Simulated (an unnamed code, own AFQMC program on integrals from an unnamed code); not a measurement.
**Ge₂H₄ (singlet): quantum Monte Carlo beside coupled cluster at distance Ge1–Ge2 = 5.494 Å, 6-31G**

How near does AFQMC come to the top of the ladder for Ge₂H₄ (singlet)?

The runs use the unnamed code, Gaussian basis, and an in-house AFQMC program on its integrals; all values are calculated; 6-31G, frozen cores.

The runs, in order: PBE (unrestricted); r2SCAN (unrestricted); PBE0 (unrestricted); B3LYP (unrestricted); wB97M-V (unrestricted); B2PLYP (unrestricted); CCSD(T) on RHF; Phaseless AFQMC, CISD trial on RHF; UHF; CCSD(T) on UHF; Phaseless AFQMC, CISD trial on UHF; Phaseless AFQMC, single-determinant trial on UHF.

9 further runs of the same task are left out: 9 that didn't finish.

### 1 What is computed

The geometry derives from a PBE0/def2-TZVP stationary point (not a proven minimum). One bond is set to the value named and the two fragments are kept rigid. No spin-orbit coupling is included. The filled d shell of Ge may be among the frozen orbitals whatever the setting's name suggests; the logs give the count.

6 atoms, charge 0, spin multiplicity 1.

Atoms are counted from 1 here; the program's logs count them from 0.

Bond lengths: Ge1–H3 1.541 Å, Ge1–H4 1.546 Å, Ge1–H5 1.546 Å, Ge2–H6 1.593 Å. Angles: H3–Ge1–H4 107.6°, H3–Ge1–H5 107.6°, H4–Ge1–H5 105.8°.

### 2 PBE (unrestricted)

Input file in.yaml:

```yaml
crystal:
  periodic: [false, false, false]
  atoms:
    - {symbol: Ge, position_ang: [0.000000, -0.193281, 1.561903]}
    - {symbol: Ge, position_ang: [0.000000, -0.309878, -3.930860]}
    - {symbol: H, position_ang: [0.000000, 1.176962, 2.265975]}
    - {symbol: H, position_ang: [1.233110, -0.977018, 2.065875]}
    - {symbol: H, position_ang: [-1.233110, -0.977018, 2.065875]}
    - {symbol: H, position_ang: [0.000000, 1.280233, -4.028769]}
basis:
  gaussian: {orbitals: 6-31G}
magnetization: {spin_polarized: true, initial_magnetization: 0}
hamiltonian: {xc: {name: PBE}}
output: {orbitals: {seedname: orbitals}}
```

Started as:

```sh
$ dft run in.yaml --threads 1 --pin off --events-out ev --progress --plain --max-ram 1382MiB
```

The log of the run:

```text
Functional definition: PBE
  name "PBE"
  cite "Perdew, Burke & Ernzerhof, Phys. Rev. Lett. 77, 3865 (1996) doi:10.1103/PhysRevLett.77.3865"
  parent pbe
  parameter kappa = 0.804
  parameter beta = 0.06672455060314922
  exchange = pbe_x(kappa = kappa, mu = beta*pi^2/3)
  correlation = pbe_c(beta = beta)
628 factors; integrals over basis functions are off by at most 6.2e-4 eV
mean field evaluation 1: about -113054.6691 eV, gradient 1.6e1 eV
mean field evaluation 2: about -112873.7469 eV, gradient 6.8e1 eV
mean field evaluation 4: about -113053.8460 eV, gradient 1.3e1 eV
mean field evaluation 8: about -113060.3041 eV, gradient 8.9e-2 eV
mean field evaluation 16: about -113060.3313 eV, gradient 8.7e-1 eV
mean field evaluation 32: about -113060.3959 eV, gradient 2.3e-1 eV
mean field evaluation 64: about -113060.6496 eV, gradient 8.8e-7 eV
mean field evaluation 96: about -113060.6528 eV, gradient 4.5e-1 eV
mean field -113060.68754972 eV, -4154.9036321658 hartree, gradient 1.2e-6 eV, S^2 0.914234; 10 other end points of the search recorded, 0 dependent functions left out
reference -113060.68760220 eV, -4154.9036340945 hartree; 34, 34 occupied and 32, 32 virtual orbitals, 628 factors
Total energy: -113060.68760220 eV, -4154.9036340945 hartree
```

It took 23 s on 1 thread of Intel Xeon Platinum 8259CL at 2.50GHz (Skylake/Cascade Lake), shared host.

From the report: ⟨S²⟩ of the determinant 0.914 (pure singlet: 0.00). The determinant is far from a pure spin state, so its energy mixes those of several spin states (harmless only where they are near-degenerate, as at dissociation).

### 3 r2SCAN (unrestricted)

in.yaml, as its differences from that of step 2:

```diff
@@ -12,3 +12,2 @@
 magnetization: {spin_polarized: true, initial_magnetization: 0}
-hamiltonian: {xc: {name: PBE}}
-output: {orbitals: {seedname: orbitals}}
+hamiltonian: {xc: {name: r2SCAN}}
```

Launched as before.

The log of the run:

```text
Functional definition: r2SCAN
  name "r2SCAN"
  cite "Furness, Kaplan, Ning, Perdew & Sun, J. Phys. Chem. Lett. 11, 8208 (2020) doi:10.1021/acs.jpclett.0c02405"
  cite "Furness, Kaplan, Ning, Perdew & Sun, J. Phys. Chem. Lett. 11, 9248 (2020) doi:10.1021/acs.jpclett.0c03077"
  parent r2scan
  parameter k0 = 0.174
  parameter k1 = 0.065
  parameter a1 = 4.9479
  exchange = r2scan_x(k0 = k0, k1 = k1, a1 = a1)
  correlation = r2scan_c
628 factors; integrals over basis functions are off by at most 6.2e-4 eV
mean field evaluation 1: about -113071.2671 eV, gradient 1.4e1 eV
mean field evaluation 2: about -112997.7115 eV, gradient 4.9e1 eV
mean field evaluation 4: about -113074.0203 eV, gradient 1.1e1 eV
mean field evaluation 8: about -113074.3047 eV, gradient 9.2e0 eV
mean field evaluation 16: about -113076.4966 eV, gradient 9.0e-1 eV
mean field evaluation 32: about -113076.4662 eV, gradient 4.9e-1 eV
mean field evaluation 64: about -113076.8422 eV, gradient 3.2e0 eV
mean field evaluation 96: about -113077.0543 eV, gradient 1.4e0 eV
mean field -113077.07065844 eV, -4155.5057003064 hartree, gradient 4.9e-6 eV, S^2 0.971225; 9 other end points of the search recorded, 0 dependent functions left out
reference -113077.07067830 eV, -4155.5057010361 hartree; 34, 34 occupied and 32, 32 virtual orbitals, 628 factors
Total energy: -113077.07067830 eV, -4155.5057010361 hartree
```

It took 47 s on 1 thread of Intel Xeon Platinum 8259CL at 2.50GHz (Skylake/Cascade Lake), shared host.

From the report: ⟨S²⟩ of the determinant 0.971 (pure singlet: 0.00). The determinant is far from a pure spin state, so its energy mixes those of several spin states (harmless only where they are near-degenerate, as at dissociation).

### 4 PBE0 (unrestricted)

in.yaml, as its differences from that of step 3:

```diff
@@ -12,2 +12,3 @@
 magnetization: {spin_polarized: true, initial_magnetization: 0}
-hamiltonian: {xc: {name: r2SCAN}}
+hamiltonian: {xc: {name: PBE0}}
+output: {orbitals: {seedname: orbitals}}
```

Same command.

The log of the run:

```text
Functional definition: PBE0
  name "PBE0"
  cite "Adamo & Barone, J. Chem. Phys. 110, 6158 (1999) doi:10.1063/1.478522"
  cite "Perdew, Burke & Ernzerhof, Phys. Rev. Lett. 77, 3865 (1996) doi:10.1103/PhysRevLett.77.3865"
  parent pbe
  parameter a = 0.25
  parameter kappa = 0.804
  parameter beta = 0.06672455060314922
  exchange = (1 - a)*pbe_x(kappa = kappa, mu = beta*pi^2/3) + a*exact_x
  correlation = pbe_c(beta = beta)
628 factors; integrals over basis functions are off by at most 6.2e-4 eV
mean field evaluation 1: about -113058.7077 eV, gradient 1.3e1 eV
mean field evaluation 2: about -112987.8442 eV, gradient 4.7e1 eV
mean field evaluation 4: about -113059.8076 eV, gradient 1.0e1 eV
mean field evaluation 8: about -113059.8138 eV, gradient 1.0e1 eV
mean field evaluation 16: about -113063.3494 eV, gradient 3.4e0 eV
mean field evaluation 32: about -113063.9800 eV, gradient 4.8e0 eV
mean field evaluation 64: about -113063.8647 eV, gradient 1.3e0 eV
mean field -113064.05231722 eV, -4155.0272850905 hartree, gradient 9.5e-7 eV, S^2 0.979523; 4 other end points of the search recorded, 0 dependent functions left out
reference -113064.05235639 eV, -4155.0272865300 hartree; 34, 34 occupied and 32, 32 virtual orbitals, 628 factors
Total energy: -113064.05235639 eV, -4155.0272865300 hartree
```

Wall time 18 s (1 thread of Intel Xeon Platinum 8259CL at 2.50GHz (Skylake/Cascade Lake), shared host).

From the report: ⟨S²⟩ of the determinant 0.980 (pure singlet: 0.00). The determinant is far from a pure spin state, so its energy mixes those of several spin states (harmless only where they are near-degenerate, as at dissociation).

### 5 B3LYP (unrestricted)

in.yaml, as its differences from that of step 4:

```diff
@@ -12,3 +12,2 @@
 magnetization: {spin_polarized: true, initial_magnetization: 0}
-hamiltonian: {xc: {name: PBE0}}
-output: {orbitals: {seedname: orbitals}}
+hamiltonian: {xc: {name: B3LYP}}
```

The command is unchanged.

The log of the run:

```text
Functional definition: B3LYP
  name "B3LYP"
  cite "Stephens, Devlin, Chabalowski & Frisch, J. Phys. Chem. 98, 11623 (1994) doi:10.1021/j100096a001"
  cite "Becke, Phys. Rev. A 38, 3098 (1988) doi:10.1103/PhysRevA.38.3098"
  cite "Lee, Yang & Parr, Phys. Rev. B 37, 785 (1988) doi:10.1103/PhysRevB.37.785"
  cite "Vosko, Wilk & Nusair, Can. J. Phys. 58, 1200 (1980) doi:10.1139/p80-159"
  parameter a0 = 0.2
  parameter ax = 0.72
  parameter ac = 0.81
  exchange = (1 - a0 - ax)*slater_x + ax*b88_x + a0*exact_x
  correlation = (1 - ac)*vwn_rpa_c + ac*lyp_c
628 factors; integrals over basis functions are off by at most 6.2e-4 eV
mean field evaluation 1: about -113075.7154 eV, gradient 1.4e1 eV
mean field evaluation 2: about -113003.8293 eV, gradient 4.8e1 eV
mean field evaluation 4: about -113076.4704 eV, gradient 1.2e1 eV
mean field evaluation 8: about -113080.2564 eV, gradient 3.9e0 eV
mean field evaluation 16: about -113080.5329 eV, gradient 2.8e-3 eV
mean field evaluation 32: about -113072.8398 eV, gradient 1.8e1 eV
mean field evaluation 64: about -113081.1909 eV, gradient 1.3e-2 eV
mean field -113081.21571634 eV, -4155.6580283744 hartree, gradient 6.4e-6 eV, S^2 0.960852; 6 other end points of the search recorded, 0 dependent functions left out
reference -113081.21600873 eV, -4155.6580391195 hartree; 34, 34 occupied and 32, 32 virtual orbitals, 628 factors
Total energy: -113081.21600873 eV, -4155.6580391195 hartree
```

Run time: 23 s. Hardware: 1 thread of Intel Xeon Platinum 8259CL at 2.50GHz (Skylake/Cascade Lake), shared host.

From the report: ⟨S²⟩ of the determinant 0.961 (pure singlet: 0.00). The determinant is far from a pure spin state, so its energy mixes those of several spin states (harmless only where they are near-degenerate, as at dissociation).

### 6 wB97M-V (unrestricted)

in.yaml, as its differences from that of step 5:

```diff
@@ -12,2 +12,3 @@
 magnetization: {spin_polarized: true, initial_magnetization: 0}
-hamiltonian: {xc: {name: B3LYP}}
+hamiltonian: {xc: {name: wB97M-V}}
+output: {orbitals: {seedname: orbitals}}
```

The command is unchanged.

The log of the run:

```text
Functional definition: wB97M-V
  name "wB97M-V"
  cite "Mardirossian & Head-Gordon, J. Chem. Phys. 144, 214110 (2016) doi:10.1063/1.4952647"
  cite "Becke, J. Chem. Phys. 107, 8554 (1997) doi:10.1063/1.475007"
  cite "Vydrov & Van Voorhis, J. Chem. Phys. 133, 244103 (2010) doi:10.1063/1.3521275"
  # Of w^i u^j: cxij and so on, Table III.
  parameter omega = 0.3/bohr
  parameter cx = 0.15
  parameter cx01 = 1.007
  parameter cx10 = 0.259
  parameter css00 = 0.443
  parameter css04 = -1.437
  parameter css10 = -4.535
  parameter css20 = -3.390
  parameter css43 = 4.278
  parameter cos00 = 1.000
  parameter cos10 = 1.358
  parameter cos20 = 2.924
  parameter cos21 = -8.812
  parameter cos60 = -1.390
  parameter cos61 = 9.142
  parameter b = 6.0
  parameter c = 0.01
  gx(w, u) = 1 - cx + cx01*u + cx10*w
  gss(w, u) = css00 + css04*u^4 + css10*w + css20*w^2 + css43*w^4*u^3
  gos(w, u) = cos00 + cos10*w + (cos20 + cos21*u)*w^2 + (cos60 + cos61*u)*w^6
  exchange = spin_sum(e_x_unif_sr(omega)*gx(b97_w, b97_u_x)) + cx*exact_x_sr(omega) + exact_x_lr(omega)
  correlation = spin_sum(e_c_pw_mod_same_spin*gss(b97_w, b97_u_same))
      + integral(e_c_pw_mod_opposite_spin*gos(b97_w_opposite, b97_u_opposite)) + vv10(b, c)
628 factors; integrals over basis functions are off by at most 6.2e-4 eV
179 factors; integrals over basis functions are off by at most 4.2e-5 eV
mean field evaluation 1: about -113066.9491 eV, gradient 1.1e1 eV
mean field evaluation 2: about -113060.6372 eV, gradient 2.3e1 eV
mean field evaluation 4: about -113069.6537 eV, gradient 3.4e0 eV
mean field evaluation 8: about -113070.1415 eV, gradient 1.2e-1 eV
mean field evaluation 16: about -113070.1414 eV, gradient 9.7e-4 eV
mean field evaluation 32: about -113071.7098 eV, gradient 1.9e-2 eV
mean field evaluation 64: about -113071.7093 eV, gradient 1.5e-1 eV
mean field -113071.70981594 eV, -4155.3086929783 hartree, gradient 4.2e-6 eV, S^2 0.989848; 6 other end points of the search recorded, 0 dependent functions left out
reference -113071.70987254 eV, -4155.3086950582 hartree; 34, 34 occupied and 32, 32 virtual orbitals, 628 factors
Total energy: -113071.70987254 eV, -4155.3086950582 hartree
```

It took 85 s on 1 thread of Intel Xeon Platinum 8259CL at 2.50GHz (Skylake/Cascade Lake), shared host; peak memory 0.37 GiB.

From the report: ⟨S²⟩ of the determinant 0.990 (pure singlet: 0.00). The determinant is far from a pure spin state, so its energy mixes those of several spin states (harmless only where they are near-degenerate, as at dissociation).

### 7 B2PLYP (unrestricted)

in.yaml, as its differences from that of step 6:

```diff
@@ -12,3 +12,3 @@
 magnetization: {spin_polarized: true, initial_magnetization: 0}
-hamiltonian: {xc: {name: wB97M-V}}
-output: {orbitals: {seedname: orbitals}}
+hamiltonian: {xc: {name: B2PLYP}}
+correlation: {electrons: outside_noble_gas}
```

Same command.

The log of the run:

```text
Functional definition: B2PLYP
  name "B2PLYP"
  cite "Grimme, J. Chem. Phys. 124, 034108 (2006) doi:10.1063/1.2148954"
  cite "Becke, Phys. Rev. A 38, 3098 (1988) doi:10.1103/PhysRevA.38.3098"
  cite "Lee, Yang & Parr, Phys. Rev. B 37, 785 (1988) doi:10.1103/PhysRevB.37.785"
  parameter a = 0.53
  parameter c = 0.27
  exchange = (1 - a)*b88_x + a*exact_x
  correlation = (1 - c)*lyp_c + c*(mp2_os + mp2_ss)
628 factors; integrals over basis functions are off by at most 6.2e-4 eV
mean field evaluation 1: about -113049.2654 eV, gradient 1.1e1 eV
mean field evaluation 2: about -113049.2861 eV, gradient 1.1e1 eV
mean field evaluation 4: about -113052.7001 eV, gradient 4.3e0 eV
mean field evaluation 8: about -113052.8638 eV, gradient 5.4e-1 eV
mean field evaluation 16: about -113052.8678 eV, gradient 4.8e-4 eV
mean field evaluation 32: about -113054.3033 eV, gradient 5.4e-9 eV
mean field evaluation 64: about -113054.2927 eV, gradient 1.2e0 eV
mean field evaluation 96: about -113026.7048 eV, gradient 2.1e1 eV
mean field -113054.30326821 eV, -4154.6690141475 hartree, gradient 3.5e-9 eV, S^2 0.990224; 6 other end points of the search recorded, 0 dependent functions left out
28 core orbitals not correlated: weight in the atoms' cores, before any rotation towards them, 0.997 or more for the frozen orbitals, at most 0.001 for the correlated occupied ones
reference -113054.30345135 eV, -4154.6690208779 hartree; 6, 6 occupied and 32, 32 virtual orbitals, 628 factors
second order -2.84457952 eV of doubles, -0.00000000 eV of singles
Total energy: -113055.07148782 eV, -4154.6972456976 hartree
```

Wall time 28 s (1 thread of Intel Xeon Platinum 8259CL at 2.50GHz (Skylake/Cascade Lake), shared host).

From the report: ⟨S²⟩ of the determinant 0.990 (pure singlet: 0.00). The determinant is far from a pure spin state, so its energy mixes those of several spin states (harmless only where they are near-degenerate, as at dissociation).

### 8 CCSD(T) on RHF

in.yaml, as its differences from that of step 7:

```diff
@@ -11,4 +11,3 @@
   gaussian: {orbitals: 6-31G}
-magnetization: {spin_polarized: true, initial_magnetization: 0}
-hamiltonian: {xc: {name: B2PLYP}}
-correlation: {electrons: outside_noble_gas}
+magnetization: {spin_polarized: false}
+correlation: {method: ccsd_t, electrons: outside_noble_gas, hamiltonian_folder: ham}
```

Launched as before.

The log of the run:

```text
Functional definition: HF
  name "HF"
  cite "Fock, Z. Phys. 61, 126 (1930) doi:10.1007/BF01340294"
  parent pbe
  exchange = exact_x
  correlation = 0
628 factors; integrals over basis functions are off by at most 6.2e-4 eV
mean field evaluation 1: about -112983.5853 eV, gradient 1.4e1 eV
mean field evaluation 2: about -112983.6191 eV, gradient 1.4e1 eV
mean field evaluation 4: about -112986.1506 eV, gradient 2.6e0 eV
mean field evaluation 8: about -112986.2358 eV, gradient 3.3e-1 eV
mean field evaluation 16: about -112986.1113 eV, gradient 2.6e0 eV
mean field evaluation 32: about -112985.2024 eV, gradient 1.9e0 eV
mean field evaluation 64: about -112985.1891 eV, gradient 5.3e-1 eV
mean field evaluation 96: about -112982.2074 eV, gradient 2.2e-2 eV
mean field evaluation 128: about -112962.7315 eV, gradient 8.6e-2 eV
mean field -112986.23649231 eV, -4152.1676062707 hartree, gradient 5.6e-6 eV, S^2 0.000000; 5 other end points of the search recorded, 0 dependent functions left out; unrestricted orbitals would lower it
determinant -112986.23649231 eV, -4152.1676062707 hartree, with singles and doubles -112991.22842036 eV, -4152.3510562428 hartree
determinant -112985.19055411 eV, -4152.1291687506 hartree, with singles and doubles -112990.64547561 eV, -4152.3296334183 hartree
mean field evaluation 160: about -112986.2365 eV, gradient 2.4e-2 eV
mean field evaluation 192: about -112988.7683 eV, gradient 3.0e-1 eV
mean field evaluation 224: about -112988.7723 eV, gradient 1.9e-2 eV
mean field evaluation 256: about -112988.7641 eV, gradient 2.4e-1 eV
mean field evaluation 288: about -112986.4903 eV, gradient 1.2e0 eV
unrestricted determinant -112988.77222590 eV, -4152.2607927612 hartree, S^2 1.0005
28 core orbitals not correlated: weight in the atoms' cores, before any rotation towards them, 0.998 or more for the frozen orbitals, at most 0.001 for the correlated occupied ones
reference -112986.23649231 eV, -4152.1676062707 hartree; 6, 6 occupied and 32, 32 virtual orbitals, 628 factors
second order -3.70282711 eV of doubles, -0.00000000 eV of singles
cycle   1  -3.77975261 eV  change    -1.1e0 eV  update   1.5e-1
cycle   2  -4.31990419 eV  change   -5.4e-1 eV  update   1.2e-1
cycle   3  -4.63639074 eV  change   -3.2e-1 eV  update   9.6e-2
cycle   4  -4.84478177 eV  change   -2.1e-1 eV  update   7.8e-2
cycle   5  -4.99192808 eV  change   -1.5e-1 eV  update   6.3e-2
cycle   6  -5.09982283 eV  change   -1.1e-1 eV  update   5.0e-2
cycle   7  -5.46942818 eV  change   -3.7e-1 eV  update   4.0e-2
cycle   8  -5.41564881 eV  change    5.4e-2 eV  update   6.7e-3
cycle   9  -5.40967459 eV  change    6.0e-3 eV  update   3.2e-3
cycle  10  -5.42524424 eV  change   -1.6e-2 eV  update   3.5e-3
cycle  11  -5.42903141 eV  change   -3.8e-3 eV  update   7.3e-4
cycle  12  -5.42892077 eV  change    1.1e-4 eV  update   1.7e-4
cycle  13  -5.42869866 eV  change    2.2e-4 eV  update   1.0e-4
cycle  14  -5.42858953 eV  change    1.1e-4 eV  update   3.8e-5
cycle  15  -5.42856155 eV  change    2.8e-5 eV  update   1.1e-5
cycle  16  -5.42855461 eV  change    6.9e-6 eV  update   3.7e-6
cycle  17  -5.42855433 eV  change    2.8e-7 eV  update   1.5e-6
perturbative correction -0.37741018 eV, -0.0138695684 hartree
WARN: these amplitudes may be one of several solutions (largest doubles amplitude 0.78, level shift 4.46 eV)
Total energy: -112992.04245682 eV, -4152.3809715310 hartree
```

It took 26 s on 1 thread of Intel Xeon Platinum 8259CL at 2.50GHz (Skylake/Cascade Lake), shared host.

From the report: correlation -5.8060 eV; T1 0.062; largest double amplitude 0.78. The report flags that the cluster equations may have other roots.

This run also writes the integrals to the folder ham.

### 9 Phaseless AFQMC, CISD trial on RHF

It reads the integrals that the CCSD(T) run on this determinant wrote.

Started as:

```sh
$ afqmc ham --method phaseless --trial cisd --walkers 60 --populations 1 --least-time 40 --time-step 0.005 --steps-per-block 50 --equilibration-blocks 40 --max-blocks 300 --target-error 0.00084 --factor-cut 1e-05 --seed 1531 --release-times 0.24,0.51,0.99,1.62,2.4 --release-step 0.03 --release-every 4 --taylor-order 6
```

The log of the run:

```text
orbitals 38  electrons 6 6  factors 295 of 628
reference energy -4152.16760627 Eh
CCSD correlation -0.19949613 Eh in 14 cycles, weight of the determinant in the CISD state 0.5623
energy of the start -4152.367102 Eh
 block  time / (1/Eh)  mean weight  energy / Eh
     1     0.250  1.0001  -4152.363189
     2     0.500  0.9995  -4152.361842
     3     0.750  1.0000  -4152.361290
     4     1.000  0.9992  -4152.361623
     5     1.250  0.9995  -4152.361928
     6     1.500  1.0004  -4152.363929
     7     1.750  0.9999  -4152.363748
     8     2.000  1.0012  -4152.364010
     9     2.250  0.9984  -4152.365223
    10     2.500  1.0013  -4152.365801
    13     3.250  1.0000  -4152.370196
    19     4.750  1.0008  -4152.370500
    25     6.250  0.9987  -4152.372753
    31     7.750  0.9996  -4152.372928
    37     9.250  0.9996  -4152.373144
    43    10.750  0.9999  -4152.375783
    49    12.250  0.9990  -4152.372732
    55    13.750  1.0012  -4152.367960
    61    15.250  1.0015  -4152.371922
    67    16.750  1.0002  -4152.360906
    73    18.250  0.9984  -4152.371360
    79    19.750  0.9989  -4152.372422
    85    21.250  1.0012  -4152.367979
    91    22.750  0.9997  -4152.358197
    97    24.250  1.0000  -4152.364650
   103    25.750  1.0008  -4152.367256
   109    27.250  1.0014  -4152.372483
   115    28.750  0.9984  -4152.380457
   121    30.250  1.0014  -4152.382824
   127    31.750  1.0010  -4152.369893
   133    33.250  1.0005  -4152.371493
   139    34.750  1.0009  -4152.355315
   145    36.250  1.0006  -4152.368472
   151    37.750  0.9986  -4152.374342
   157    39.250  1.0003  -4152.374462
   163    40.750  0.9993  -4152.372087
   169    42.250  0.9995  -4152.363472
   175    43.750  1.0007  -4152.362469
   181    45.250  1.0018  -4152.367913
   187    46.750  0.9998  -4152.363867
   193    48.250  1.0021  -4152.372005
   199    49.750  0.9984  -4152.368424
   205    51.250  1.0008  -4152.368569
   211    52.750  0.9999  -4152.360195
   217    54.250  1.0005  -4152.379316
   223    55.750  0.9996  -4152.367705
   229    57.250  0.9986  -4152.369675
   235    58.750  0.9987  -4152.366734
   241    60.250  1.0013  -4152.373408
   247    61.750  1.0000  -4152.369375
blocks merged  error / Eh  count
     1  0.000477  210
     2  0.000590  105
     4  0.000735  52
     8  0.000825  26
    16  0.000848  13
released: time / (1/Eh)  energy / Eh  error  mean overlap
  0.24  -4152.370229  0.000878  0.9952
  0.51  -4152.370579  0.001078  0.9960
  0.99  -4152.372624  0.001078  0.9887
  1.62  -4152.373854  0.001188  0.9702
  2.40  -4152.372449  0.001357  0.9615
energy -4152.369367 +/- 0.000825 Eh
```

Energy -112991.7267 ± 0.0224 eV. Caveats: constraint bias not in the error; other roots.

(Part 1 of 2 ends here.)
